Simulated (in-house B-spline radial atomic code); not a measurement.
**Mn: a fraction of an electron removed from 4s**

Aim: the energy of Mn as a fraction of an electron is removed from 4s, to see how far it bends away from a straight line.

The numbers are computed with in-house B-spline radial atomic code version 1 (scalar-relativistic (spin-free one-electron X2C) PBE0, spin-polarised, spherical fractional occupations, Fermi nucleus, basis-set limit), except any that are marked as measured or tabulated.

## Step 1: The atom as given

* element: manganese (Z = 25)
* charge: 0
* electrons: 25
* configuration: [Ar] 3d5 4s2
* Hamiltonian: scalar-relativistic (X2C)
* nucleus: Fermi, rms radius 3.706 fm

Outer shells as boxes (Hund's rule):

[Ar] 3d5 4s2
```
[Ar] core
3d [↑ ][↑ ][↑ ][↑ ][↑ ]
4s [↑↓]
```

Where spins are not typed, each open shell is filled with up spins first.

## Step 2: The start, at fraction 0

Settings, as recorded:

```ini
Z = 25
electrons = 25.0
configuration = [Ar] 3d5 4s2
hamiltonian = x2c
method = pbe0
spin_polarised = True
nucleus = fermi
rms_radius = 3.7057
mass_number = 55
atomic_mass = 54.93804304
speed_of_light = 137.035999084
```

## Step 3: 0.02 electron removed from 4s

Settings: those of step 2 with these lines changed.

```diff
@@ -1,4 +1,4 @@
 Z = 25
-electrons = 25.0
-configuration = [Ar] 3d5 4s2
+electrons = 24.98
+configuration = [Ar] 3d5 4s1.98
 hamiltonian = x2c
```

## Step 4: 0.14 electron removed from 4s

Settings: those of step 3 with these lines changed.

```diff
@@ -1,4 +1,4 @@
 Z = 25
-electrons = 24.98
-configuration = [Ar] 3d5 4s1.98
+electrons = 24.86
+configuration = [Ar] 3d5 4s1.86
 hamiltonian = x2c
```

## Step 5: 0.33 electron removed from 4s

Settings: those of step 4 with these lines changed.

```diff
@@ -1,4 +1,4 @@
 Z = 25
-electrons = 24.86
-configuration = [Ar] 3d5 4s1.86
+electrons = 24.67
+configuration = [Ar] 3d5 4s1.67
 hamiltonian = x2c
```

## Step 6: 0.49 electron removed from 4s

Settings: those of step 5 with these lines changed.

```diff
@@ -1,4 +1,4 @@
 Z = 25
-electrons = 24.67
-configuration = [Ar] 3d5 4s1.67
+electrons = 24.51
+configuration = [Ar] 3d5 4s1.51
 hamiltonian = x2c
```

## Step 7: 0.5 electron removed from 4s

Settings: those of step 6 with these lines changed.

```diff
@@ -1,4 +1,4 @@
 Z = 25
-electrons = 24.51
-configuration = [Ar] 3d5 4s1.51
+electrons = 24.5
+configuration = [Ar] 3d5 4s1.5
 hamiltonian = x2c
```

## Step 8: 0.62 electron removed from 4s

Settings: those of step 7 with these lines changed.

```diff
@@ -1,4 +1,4 @@
 Z = 25
-electrons = 24.5
-configuration = [Ar] 3d5 4s1.5
+electrons = 24.38
+configuration = [Ar] 3d5 4s1.38
 hamiltonian = x2c
```

## Step 9: 0.7 electron removed from 4s

Settings: those of step 8 with these lines changed.

```diff
@@ -1,4 +1,4 @@
 Z = 25
-electrons = 24.38
-configuration = [Ar] 3d5 4s1.38
+electrons = 24.3
+configuration = [Ar] 3d5 4s1.3
 hamiltonian = x2c
```

## Step 10: 0.82 electron removed from 4s

Settings: those of step 9 with these lines changed.

```diff
@@ -1,4 +1,4 @@
 Z = 25
-electrons = 24.3
-configuration = [Ar] 3d5 4s1.3
+electrons = 24.18
+configuration = [Ar] 3d5 4s1.18
 hamiltonian = x2c
```

## Step 11: 0.97 electron removed from 4s

Settings: those of step 10 with these lines changed.

```diff
@@ -1,4 +1,4 @@
 Z = 25
-electrons = 24.18
-configuration = [Ar] 3d5 4s1.18
+electrons = 24.03
+configuration = [Ar] 3d5 4s1.03
 hamiltonian = x2c
```

## Step 12: 1 electron removed from 4s

Settings: those of step 11 with these lines changed.

```diff
@@ -1,4 +1,4 @@
 Z = 25
-electrons = 24.03
-configuration = [Ar] 3d5 4s1.03
+electrons = 24.0
+configuration = [Ar] 3d5 4s1
 hamiltonian = x2c
```

**Question.** How does the energy change with the fraction, and which way and how far does it bend from the straight line between the ends?

As calculated:

| fraction | energy change (eV) | less the straight line (eV) | level 4s down (eV) | sum of <r²> (bohr²) |
| --- | --- | --- | --- | --- |
| 0 | 0.0000 | 0.0000 | -5.110 | 40.808 |
| 0.02 | 0.1030 | -0.0388 | -5.189 | 40.444 |
| 0.14 | 0.7545 | -0.2383 | -5.669 | 38.324 |
| 0.33 | 1.9040 | -0.4362 | -6.430 | 35.162 |
| 0.49 | 2.9839 | -0.4909 | -7.069 | 32.663 |
| 0.5 | 3.0548 | -0.4909 | -7.109 | 32.511 |
| 0.62 | 3.9365 | -0.4601 | -7.586 | 30.732 |
| 0.7 | 4.5562 | -0.4078 | -7.905 | 29.585 |
| 0.82 | 5.5334 | -0.2815 | -8.381 | 27.924 |
| 0.97 | 6.8297 | -0.0489 | -8.806 | 25.955 |
| 1 | 7.0914 | 0.0000 | empty | 25.578 |

From fraction 0 to 1 the energy changes by 7.091 eV. It sags under the straight line by up to 0.49 eV (at 0.5); exact theory is straight between whole electron numbers, so this convex bend is an error (delocalisation) that favours fractional charges. Slater's transition state, the slope from the orbital energy at fraction 0.5 (Janak's theorem), gives 7.109 eV for the whole step. The tabulated ionisation energy is 7.43404 ± 1.2e-06 eV (measured; NIST Atomic Spectra Database), so the whole step is off by -0.34 eV, and minus the highest level at fraction 0 (5.110 eV) by -2.32 eV. Here exact exchange is taken at spherical fractional occupations, which leaves self-interaction in open p, d and f shells; that spoils the energies somewhat, at whole numbers too.

**Sources of the measured values.**

From NIST Atomic Spectra Database: ionisation energy of Mn 7.43404 eV.

Timing: 11 timed runs behind this took 0.26 to 0.29 s of wall time each (median 0.26 s), on one thread (processor not recorded).
